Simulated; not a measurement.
**MoPO5 (P4/n): electronic structure**

What is the electronic structure of MoPO5 (P4/n) at the cell found before?

Method: DFT r²SCAN, scalar-relativistic, plane waves, PAW.

The runs add the D3(BJ) dispersion term to the functional named.

**The experiment to reproduce.**

From “J1-J2 square lattice antiferromagnetism in the orbitally quenched insulator MoOPO4”, 2017, arxiv:1705.06433, for a bulk crystal of MoPO5: lattice constant a 6.2044 Å; lattice constant c 4.3003 Å.

The results are compared with them further down.

### 1 The starting structure

The structure is tetragonal, space group P4/n (No. 85). Conventional cell: a = 6.180 Å, b = 6.180 Å, c = 4.305 Å, α = 90.00°, β = 90.00°, γ = 90.00°. Mo (site symmetry 4) has 5 O at 1.67 to 1.98 Å as nearest neighbours. Around P (site symmetry -4) lie 4 O at 1.53 Å. O (site symmetry 1) is surrounded by 1 P at 1.53 Å and 1 Mo at 1.98 Å. O (site symmetry 4) has 1 Mo at 1.67 Å as nearest neighbours.

As a file:

```xyz
14
Lattice="6.1797 0.0000 0.0000 0.0000 6.1797 0.0000 0.0000 0.0000 4.3050" Properties=species:S:1:pos:R:3 pbc="T T T"
Mo    0.0000    3.0899    3.4786
Mo    3.0899    0.0000    0.8264
P     3.0899    3.0899    2.1525
P     0.0000    0.0000    2.1525
O     4.2832    3.4472    3.0425
O     0.3574    4.9864    3.0425
O     5.8224    1.1933    3.0425
O     1.8966    2.7325    3.0425
O     3.0899    0.0000    3.4589
O     0.0000    3.0899    0.8461
O     1.1933    0.3574    1.2625
O     3.4472    1.8966    1.2625
O     2.7325    4.2832    1.2625
O     4.9864    5.8224    1.2625
```

The moments start at Mo 0.44, -0.44 μB.

### 2 A single point with the electronic structure

Contents of input.yaml:

```yaml
crystal:
  lattice:
    - [6.1797209249, 0.0, 0.0]
    - [0.0, 6.1797209249, 0.0]
    - [0.0, 0.0, 4.3050189432]
  atoms:
    - { symbol: Mo, position: [0.0, 0.5, 0.8080385374], spin: 0.44 }
    - { symbol: Mo, position: [0.5, 0.0, 0.1919614617], spin: -0.44 }
    - { symbol: P, position: [0.5, 0.5, 0.5000000003] }
    - { symbol: P, position: [0.0, 0.0, 0.5000000003] }
    - { symbol: O, position: [0.6930998946, 0.5578263782, 0.706737486] }
    - { symbol: O, position: [0.0578263782, 0.8069001054, 0.706737486] }
    - { symbol: O, position: [0.9421736218, 0.1930998946, 0.706737486] }
    - { symbol: O, position: [0.3069001054, 0.4421736218, 0.706737486] }
    - { symbol: O, position: [0.5, 0.0, 0.8034665806] }
    - { symbol: O, position: [0.0, 0.5, 0.1965334178] }
    - { symbol: O, position: [0.1930998943, 0.0578263784, 0.2932625145] }
    - { symbol: O, position: [0.5578263784, 0.3069001057, 0.2932625145] }
    - { symbol: O, position: [0.4421736216, 0.6930998943, 0.2932625145] }
    - { symbol: O, position: [0.8069001057, 0.9421736216, 0.2932625145] }
basis:
  ecutwfc: 500
  ecutrho_ratio: 4
kpoints:
  mp_grid: { grid: [4, 4, 6] }
  band_path:
    path:
      - [[0.0, 0.0, 0.0], [0.0, 0.5, 0.0], [0.5, 0.5, 0.0], [0.0, 0.0, 0.0], [0.0, 0.0, 0.5], [0.0, 0.5, 0.5], [0.5, 0.5, 0.5], [0.0, 0.0, 0.5]]
      - [[0.0, 0.5, 0.0], [0.0, 0.5, 0.5]]
      - [[0.5, 0.5, 0.0], [0.5, 0.5, 0.5]]
    npoints: 10
hamiltonian:
  xc: r2scan
  dispersion: d3bj
scf:
  occupations: { method: gaussian, width: 0.05 }
  n_extra_bands: 36
output:
  forces: true
  stress: true
  eigenvalues: true
  populations: true
  dos: { projected: true, de: 0.02, nscf_kmesh: { grid: [6, 6, 9] } }
  bader: false
magnetization:
  spin_polarized: true
checkpoint:
  read: start.run
  write: ck
  compress: false
  write_wavefunctions: false
  write_every: 100000
```

It reads its starting density from start.run, saved by an earlier run on this cell.

The run is started by

```console
$ dft run input.yaml --threads 8 --pin off --max-ram 22528MiB --backend cpu --events-out ev --progress --plain --runs-dir out
```

The program printed:

```text
Warning: the engine holds no damping parameters fitted to this dispersion correction and functional, so the run takes those fitted to r2scan beside the three-body term, which d3bj leaves out (hamiltonian.dispersion, under Limitations)
Warning: RAYON_NUM_THREADS=8 ignored (pool sized by the plan → 8); use --threads N
scf.n_extra_bands = 36 over 49 filled bands (N_el = 98.0): the run solves 85 bands
Engine: dft, x86_64-unknown-linux-gnu
Pseudopotentials: kind: paw
Pseudopotential: Mo, paw, valence charge 14, recommended cutoff 500 eV (meta_gga), Mo.paw
Pseudopotential: P, paw, valence charge 5, recommended cutoff 500 eV (meta_gga), P.paw
Pseudopotential: O, paw, valence charge 6, recommended cutoff 500 eV (meta_gga), O.paw
Functional definition: r2SCAN
  parameter k0 = 0.174
  parameter k1 = 0.065
  parameter a1 = 4.9479
  exchange = r2scan_x(k0 = k0, k1 = k1, a1 = a1)
  correlation = r2scan_c
Crystal: 14 atoms, lattice volume = 164.404 Å³
Basis set: ecut = 500 eV, 4167 PW (Γ), exchange–correlation on 192×192×128 points (64 copies of the dense FFT grid, shifted against one another)
Bands: 85, of which v1, the nominal top of the filled ones, is band 49 counted from 1 (48 counted from 0)
Symmetry: 4 space group operations
Space group: P4 (ITA 75), of the structure as read, at distance tolerance 5.5e-5 Å
Magnetic group: BNS 85.62 (UNI 722), of the structure as read, at distance tolerance 5.5e-5 Å
k-points: 24 of 96 (time reversal used)
Non-local potential: Mo, projectors of the file, l = 0: 3, l = 1: 2, l = 2: 2, l = 3: 1
Non-local potential: P, projectors of the file, l = 0: 2, l = 1: 2, l = 2: 2
Non-local potential: O, projectors of the file, l = 0: 2, l = 1: 2, l = 2: 1
PAW form: soft (Blöchl's): semilocal exchange-correlation on the pseudo side does not see the compensation charge
PAW frozen core: Mo, regenerated for the run's functional (the file was generated under x = pbe(κ = 0.804, μ = 0.2195149727645171), c = pbe(β = 0.06672455060314922))
PAW frozen core: P, regenerated for the run's functional (the file was generated under x = pbe(κ = 0.804, μ = 0.2195149727645171), c = pbe(β = 0.06672455060314922))
PAW frozen core: O, regenerated for the run's functional (the file was generated under x = pbe(κ = 0.804, μ = 0.2195149727645171), c = pbe(β = 0.06672455060314922))
PAW one-centre angular grid: Mo, 590 points (default); XC on 160 Gauss nodes
PAW one-centre angular grid: P, 302 points (default); XC on 160 Gauss nodes
PAW one-centre angular grid: O, 302 points (default); XC on 160 Gauss nodes
Initial density: read from a saved state, or passed on in memory by an earlier SCF of this step, an earlier step, the calling program or the single point that the run made first
Stability of the state it starts from, as read at its close in the collinear treatment: not read, because the mixer in use, unlike msr1, does not test its closes by its own steps (another_mixer); its run was given moments
Starting moments: Σ|m| = 0.88 μB on 2 of 14 sites; this step starts from the density that it was given
Initial wavefunctions: pseudopotential atomic-orbital guess
Functional: x = r2scan, c = r2scan; τ floored in thin density (d = 2e-4 eV/Å³)
iter 1 solved again at ethr=3.13e-7 eV; its pass at ethr=3.10e-3 eV (dr2=3.06e-4 eV) is discarded
SCF iter   1: F=—  HF=-17145.926732 eV  |F-HF|=—  |Δ(HF+E_count)|=         —  Δρ=5.26e-7 (↑5.19e-7 ↓5.26e-7)  dr2=8.62e-10  dr2_τ=1.15e-10  dr2_m=2.72e-11  M=0.000 μB ∫|m|=2.300 μB  β_m=0.30  ethr=3.13e-7  ⟨swp⟩=4.1  Hψ=35489  notcnv=0
eigensolver tolerance schedule: the retry pair's looser diagonalisation over-reported the residual by 355398.50 of it (diagonalisation noise at an unbounded share of the residual, at the tolerance the schedule requests for it); recorded, not acted on — ethr = c·dr2/N_el stays at c = 1.0e-1
preconditioner: auto → Resta (q_TF=auto, 2.503 Å⁻¹)  ε∞=2.8  [insulator: Δε(μ)=1.578 eV  Ē_g=19.441 eV  σ=0.050 eV  W_gap=1.00  n_scr=38 (ndim 8)  ℏωp=26.2 eV  f_vac=0.047  D(μ)=0.00/eV (n_scr^D=0)  ε∞_Penn≈2.8]
spin=Collinear: Resta preconditioning applied to the charge; magnetization (m = ρ↑ − ρ↓) channel mixes plain (no charge-response kernel on spin).
SCF iter   2: F=—  HF=-17145.926739 eV  |F-HF|=—  |Δ(HF+E_count)|=   6.69e-6  Δρ=1.64e-7 (↑1.64e-7 ↓1.63e-7)  dr2=1.08e-10  dr2_τ=1.03e-10  dr2_m=4.58e-12  M=0.000 μB ∫|m|=2.300 μB  β_m=0.30  ethr=1.00e-12  ⟨swp⟩=10.4  Hψ=19846  notcnv=0  κ⁻¹=1.0e0(r=1)
SCF iter   3: F=-17145.926739 eV  HF=-17145.926739 eV  |F-HF|=1.09e-11  |Δ(HF+E_count)|=  3.27e-11  Δρ=1.27e-7 (↑1.27e-7 ↓1.27e-7)  dr2=5.88e-11  dr2_τ=8.22e-12  dr2_m=3.41e-12  M=0.000 μB ∫|m|=2.300 μB  ethr=1.00e-12  ⟨swp⟩=1.1  Hψ=8550  notcnv=0
WARN: dispersion: an atom stands within reach of a switch of its C6 between two reference coordination numbers of its element: through that C6 alone, e_disp changes by 0.025 eV or more while the distances to its neighbours run over a stretch of 0.05 Å that contains this geometry (sites counted from 0 in the run's list of atoms or, in a supercell that it derives, in that cell's: here a list of 14) — site 0 (Mo): coordination number 6.439 (about 6.16 to 6.72 with every neighbour 0.05 Å farther or nearer), switch near 6.499 between the references 1.942 (weight 0.99) and 11.056 (weight 0.01), e_disp changing by some 0.08 eV; site 1 (Mo): coordination number 6.439 (about 6.16 to 6.72 with every neighbour 0.05 Å farther or nearer), switch near 6.499 between the references 1.942 (weight 0.99) and 11.056 (weight 0.01), e_disp changing by some 0.08 eV; some 0.15 eV in sum. This is how the published method behaves, and the energy and the forces stay consistent. Where you compare this geometry's total energy with another's, compare their components.e_disp too, and, where the geometries are yours to choose, keep both on one side of the switch, which a site's coordination number tells: a relaxation that ends in reach of it can search the other side under relax.adjacent_minimum: search, except where no move that the cell, the constraints and the symmetry allow carries the atom there
SCF 1 converged in 3 iterations: F = -17145.926739 eV  dr2 = 5.88e-11
this state was not tested for a lower state beside it, because the mixer in use, unlike msr1, does not test its closes by its own steps (another_mixer; see scf.mixing.algorithm and scf.lower_state_search)
NSCF: frozen V_eff on 93 k-points
NSCF: frozen V_eff on 55 k-points
SCF converged after 3 iterations
Magnetization: 0.0000 μB (49.0000 up, 49.0000 down)
Absolute magnetization: 2.3078 μB (∫|ρ↑−ρ↓|, with the PAW one-centre terms)
Spin contamination: 1.0018 ħ² per cell (⟨S²⟩ above its minimum at these occupations)
Per-site moments (μB) at R_I (Å): [(0.39675609916785853, 0.6898971005265151), (-0.39675609212922075, 0.6898971017695894), (-1.966358137923097e-9, 0.6315142535796572), (-1.966358096848107e-9, 0.6315142535796571), (0.019067238025651644, 0.6315142539534989), (0.019067238025651644, 0.6315142539534989), (0.01906723802565171, 0.631514253953499), (0.019067238025651728, 0.6315142539534989), (0.05972035098269947, 0.6898971017695894), (-0.05972036662455777, 0.6898971005265151), (-0.01906723287152444, 0.6315142535796571), (-0.01906723287152434, 0.6315142535796572), (-0.01906723287152434, 0.6315142535796572), (-0.019067232871524294, 0.6315142535796572)]
Free energy (F): -17145.926739 eV
Harris-Foulkes:  -17145.926739 eV  (|F-HF|=1.09e-11)
Internal energy: -17145.926739 eV  (E = F + TS)
E sigma→0 (E₀):  -17145.926739 eV
Fermi energy:    8.423739 eV
--- Per-component energies (eV) ---
  E_band       = -726.776295
  E_kinetic    = 2806.423196
  E_local      = -6870.068084  (includes V_loc(G=0)·N_el)
  E_nonlocal   = 816.334457
  E_hartree    = 2394.385947
  E_xc         = -1207.285464
  E_vxc        = -1700.959930  (∫ρ·V_xc dr)
  E_paw        = -9188.306665  (= ΣΔE_a)
  E_vpaw       = -677.176910  (= ΣTr[D̂ρ^β])
  E_aug_tail   = 0.010620  (compensation charges beyond the density's cutoff)
  E_vtau       = 109.888818  (kinetic-family band-sum trace: ∫τ·v_τ [+ j·A + Jᵃ·Aᵃ] dr)
  E_ewald      = -5895.148865
  E_disp       = -1.328381  (pairwise vdW)
  E_core_change = -0.943501  (= ΣΔE_core)
  E_smearing   = -0.000000  (= −TS)
  E_closure    = -0.000000  (closes the sum)
  Σ components = -17145.926739   (vs F -17145.926739, Δ=0.00e0)
--- Forces (eV/Å), atoms counted from 1 ---
  atom   1  Mo     0.00000000    -0.00000000    -0.00422475
  atom   2  Mo    -0.00000000     0.00000000     0.00422487
  atom   3  P     -0.00000000     0.00000000     0.00000016
  atom   4  P      0.00000000    -0.00000000     0.00000016
  atom   5  O      0.00010701    -0.00156452     0.00021411
  atom   6  O     -0.00156452    -0.00010701     0.00021411
  atom   7  O      0.00156452     0.00010701     0.00021411
  atom   8  O     -0.00010701     0.00156452     0.00021411
  atom   9  O      0.00000000    -0.00000000     0.00415706
  atom  10  O     -0.00000000    -0.00000000    -0.00415660
  atom  11  O      0.00010722    -0.00156467    -0.00021428
  atom  12  O     -0.00156467    -0.00010722    -0.00021428
  atom  13  O      0.00156467     0.00010722    -0.00021428
  atom  14  O     -0.00010722     0.00156467    -0.00021428
  max |Σ_I F_I| component: 2.01e-7 eV/Å
--- Stress (GPa, compression-positive) ---
       -0.044823      -0.000005      -0.000000
        0.000005      -0.044823       0.000000
       -0.000000       0.000000      -0.006511
  P = ⅓ Tr σ = -0.0321 GPa (-0.321 kbar)
--- Band table (eV; the first three rows and the last of 48) ---
  k-point 0 ↑: bands = ["-57.3926", "-56.6828", "-31.2717", "-30.9770", "-30.7123", "-30.7123", "-29.6505", "-29.6505", "-16.0438", "-15.8045", "-13.4353", "-13.3261", "-13.2773", "-13.2773", "-13.1332", "-13.1332", "-12.3212", "-12.2199", "-3.3828", "-3.3760", "-1.2596", "-1.0973", "0.2871", "0.2871", "0.6543", "0.6543", "1.1499", "1.9848", "2.0147", "2.0147", "2.4449", "2.4449", "2.6200", "2.6200", "2.6876", "2.7926", "2.8610", "3.2154", "3.4313", "3.4313", "3.4915", "3.7633", "3.8366", "4.5899", "4.5899", "4.7540", "4.7540", "5.2362", "7.5304", "9.5051", "9.6364", "9.6364", "10.0347", "10.0347", "10.5233", "11.1346", "11.2449", "11.8905", "13.1430", "15.8636", "16.5687", "16.5687", "16.7537", "16.7537", "17.3138", "17.7720", "18.0196", "19.3266", "19.6061", "19.6061", "20.4300", "20.5480", "21.9201", "22.0814", "22.4537", "22.4537", "22.7325", "22.7492", "22.7492", "23.1167", "23.1869", "23.5110", "23.6897", "23.6897", "24.7606"]
  k-point 1 ↑: bands = ["-57.3926", "-56.6828", "-31.2770", "-30.9826", "-30.7121", "-30.7121", "-29.6503", "-29.6503", "-16.0128", "-15.7812", "-13.4781", "-13.3607", "-13.2728", "-13.2725", "-13.1336", "-13.1333", "-12.2342", "-12.1316", "-3.3877", "-3.3568", "-1.2443", "-1.0852", "0.1921", "0.1997", "0.6217", "0.6243", "1.1992", "1.7202", "1.7644", "1.7762", "1.9317", "1.9717", "2.0256", "2.6234", "2.7262", "3.0658", "3.0763", "3.1428", "3.6972", "3.7426", "3.7530", "3.7929", "3.8093", "4.6349", "4.6568", "4.8502", "4.8765", "5.2030", "7.5246", "9.5105", "9.7031", "9.7270", "10.1149", "10.1375", "11.1353", "11.2742", "11.8180", "11.8791", "13.6637", "16.0079", "16.5882", "16.6396", "16.9290", "16.9891", "17.4880", "17.8928", "17.9869", "19.3610", "19.4098", "19.4114", "20.1048", "20.7122", "21.4314", "21.7576", "21.7593", "21.9250", "22.5402", "22.5636", "22.5822", "22.9085", "23.3381", "23.3906", "24.2261", "24.3066", "24.4468"]
  k-point 2 ↑: bands = ["-57.3924", "-56.6826", "-31.2876", "-30.9938", "-30.7116", "-30.7116", "-29.6497", "-29.6497", "-15.9479", "-15.7325", "-13.5677", "-13.4316", "-13.2631", "-13.2629", "-13.1344", "-13.1341", "-12.0516", "-11.9474", "-3.4091", "-3.2999", "-1.2158", "-1.0431", "0.0276", "0.0347", "0.5293", "0.5337", "0.8163", "0.9662", "1.3082", "1.4124", "1.4353", "1.6277", "1.6462", "2.7208", "2.7570", "3.0486", "3.4297", "3.4372", "3.6142", "3.7418", "3.7847", "4.0746", "4.0911", "4.8721", "4.8887", "5.0576", "5.0830", "5.1164", "7.5137", "9.5223", "9.8770", "9.9006", "10.3046", "10.3265", "11.3296", "11.8529", "12.2243", "13.1027", "14.8812", "16.3204", "16.7747", "16.8107", "17.3250", "17.3766", "18.0207", "18.0743", "18.4279", "18.8255", "19.0318", "19.0433", "19.7094", "20.5893", "20.7138", "20.7566", "20.7575", "21.6550", "21.7380", "22.4615", "22.4797", "23.1414", "23.1954", "23.3487", "23.6092", "23.6490", "23.7799"]
  k-point 23 ↓: bands = ["-57.3924", "-56.6825", "-31.2928", "-30.9994", "-30.7117", "-30.7117", "-29.6500", "-29.6500", "-15.6563", "-15.6563", "-13.6213", "-13.5722", "-13.3872", "-13.3458", "-13.2535", "-13.2535", "-11.9563", "-11.8514", "-2.1909", "-2.1909", "-1.1650", "-1.1238", "-0.9207", "-0.9037", "-0.2776", "-0.2776", "0.8310", "0.8532", "1.3633", "1.3633", "1.6191", "1.7907", "1.7907", "1.8901", "3.1286", "3.1501", "3.1501", "3.1905", "4.0109", "4.0109", "4.1452", "4.1452", "4.3905", "4.5916", "4.7198", "4.7198", "5.2176", "5.2836", "7.6097", "9.5048", "9.6571", "9.6571", "10.1832", "10.1832", "12.1777", "12.3239", "13.1389", "13.5947", "16.7917", "16.8297", "16.9158", "16.9158", "17.3504", "17.3504", "17.5630", "17.6144", "17.9643", "18.0227", "18.9301", "18.9301", "20.0804", "20.1614", "20.1614", "20.1960", "21.6058", "21.6058", "21.8046", "21.8726", "22.5402", "22.5498", "22.6296", "22.6296", "23.6959", "23.6959", "24.5898"]
--- Löwdin populations: 14 sites ---
  site symbol       q [e]    m [muB]
     0     Mo     12.3086     0.8658
     1     Mo     12.3086    -0.8658
     2      P      2.7188    -0.0000
     3      P      2.7188    -0.0000
     4      O      6.7580     0.0294
     5      O      6.7580     0.0294
     6      O      6.7580     0.0294
     7      O      6.7580     0.0294
     8      O      6.4041     0.0794
     9      O      6.4041    -0.0794
    10      O      6.7580    -0.0294
    11      O      6.7580    -0.0294
    12      O      6.7580    -0.0294
    13      O      6.7580    -0.0294
  spilling = 0.010948 (of n_electrons = 98.000000)
```

Run time: 4.2 min. Hardware: 8 threads of AMD EPYC, shared host; peak memory 2.4 GiB.

In short: volume 11.743 Å³/atom, pressure -0.03 GPa, gap on the mesh 1.58 eV, moments in the atoms' spheres Mo 0.40, -0.40; O 0.06, -0.06 μB.

Band energies at the corners of the path (eV from the valence-band top), the three nearest on each side:

```
point             filled           empty
  Γ ↑  -2.88 -2.40 -0.10  1.87 2.00 2.00
  X ↑   -2.64 -2.58 0.00  1.58 1.94 1.99
  M ↑  -2.57 -2.57 -0.10  1.61 1.61 1.83
  Z ↑  -2.49 -2.49 -0.13  1.89 2.35 2.35
  R ↑  -2.45 -2.38 -0.02  1.84 2.05 2.44
  A ↑  -2.42 -2.35 -0.02  1.87 2.02 2.02
  Γ ↓  -2.88 -2.40 -0.10  1.87 2.00 2.00
  X ↓   -2.64 -2.58 0.00  1.58 1.94 1.99
  M ↓  -2.57 -2.57 -0.10  1.61 1.61 1.83
  Z ↓  -2.49 -2.49 -0.13  1.89 2.35 2.35
  R ↓  -2.45 -2.38 -0.02  1.84 2.05 2.44
  A ↓  -2.42 -2.35 -0.02  1.87 2.02 2.02
```

Highest filled and lowest empty level along the path:

```
distance (1/Å)  highest filled (eV)  lowest empty (eV)
          0.00                -0.10               1.87
          0.15                -0.09               1.87
          0.30                -0.04               1.73
          0.46                 0.00               1.59
          0.61                -0.01               1.58
          0.76                -0.06               1.59
          0.92                -0.09               1.60
          1.09                -0.09               1.61
          1.30                -0.07               1.72
          1.52                -0.08               1.85
          1.74                -0.10               1.87
          1.95                -0.11               1.88
          2.17                -0.12               1.89
          2.39                -0.13               1.89
          2.57                -0.11               1.90
          2.72                -0.07               1.89
          2.87                -0.03               1.85
          3.02                -0.02               1.84
          3.18                -0.02               1.83
          3.33                -0.02               1.83
          3.48                -0.02               1.87
          3.70                -0.02               1.82
          3.91                -0.06               1.87
          4.13                -0.12               1.90
          4.27                 0.00               1.59
          4.49                -0.01               1.73
          4.71                -0.02               1.85
          4.93                -0.02               1.84
          5.08                -0.09               1.62
          5.30                -0.06               1.76
          5.51                -0.03               1.87
```

Counts of states by energy window, in eV from the valence-band top:

```
from  to    up  down  O 2p  Mo 4d
  -7  -6  4.24  4.24  6.16   1.89
  -6  -5  3.65  3.65  5.56   1.38
  -5  -4  5.19  5.19  9.09   0.64
  -4  -3  4.87  4.87  8.94   0.38
  -3  -2  4.01  4.01  7.84   0.06
  -2  -1  0.00  0.00  0.00   0.00
  -1   0  1.00  1.00  0.57   1.30
   0   1  0.00  0.00  0.00   0.00
   1   2  2.14  2.14  1.13   2.86
   2   3  2.87  2.87  1.84   3.57
   3   4  1.20  1.20  0.45   1.40
   4   5  2.09  2.09  0.81   2.40
```

Below -7 eV the file holds 12.1 more states, down to its end at -9 eV.

Spin moments on the atoms, as numbers (put along z; the direction is arbitrary without spin–orbit coupling):

```
atom  x (μB)  y (μB)  z (μB)
 Mo1    0.00    0.00    0.40
 Mo2    0.00    0.00   -0.40
  O5    0.00    0.00    0.02
  O6    0.00    0.00    0.02
  O7    0.00    0.00    0.02
  O8    0.00    0.00    0.02
  O9    0.00    0.00    0.06
 O10    0.00    0.00   -0.06
 O11    0.00    0.00   -0.02
 O12    0.00    0.00   -0.02
 O13    0.00    0.00   -0.02
 O14    0.00    0.00   -0.02
```

### 3 Results

```
               quantity                             value
               pressure                         -0.03 GPa
                    gap       1.58 eV on the path, direct
spin moments in spheres  Mo 0.40, -0.40; O 0.06, -0.06 μB
```

Only this one magnetic order is considered here. The valence top lies at X and the conduction bottom at X, 1.58 eV higher: a direct gap; the top 0.3 eV of the valence band is led by Mo 4d (67 % of the projected weight, then O 2p with 30 %), the lowest 0.3 eV of the conduction band by Mo 4d (69 % of the projected weight, then O 2p with 27 %). Measured lattice constant a of MoPO5: 6.2044 Å (“J1-J2 square lattice antiferromagnetism in the orbitally quenched insulator MoOPO4”, 2017, arxiv:1705.06433). This calculation gives 6.180 Å (-0.4 %). The calculation is for 0 K without zero-point motion. A measured lattice constant c of MoPO5 is 4.3003 Å (“J1-J2 square lattice antiferromagnetism in the orbitally quenched insulator MoOPO4”, 2017, arxiv:1705.06433); the calculated 4.305 Å misses it by +0.1 %.

These are semilocal Kohn-Sham gaps, which aren't the measured quantity. Such gaps usually fall short of the measured ones.
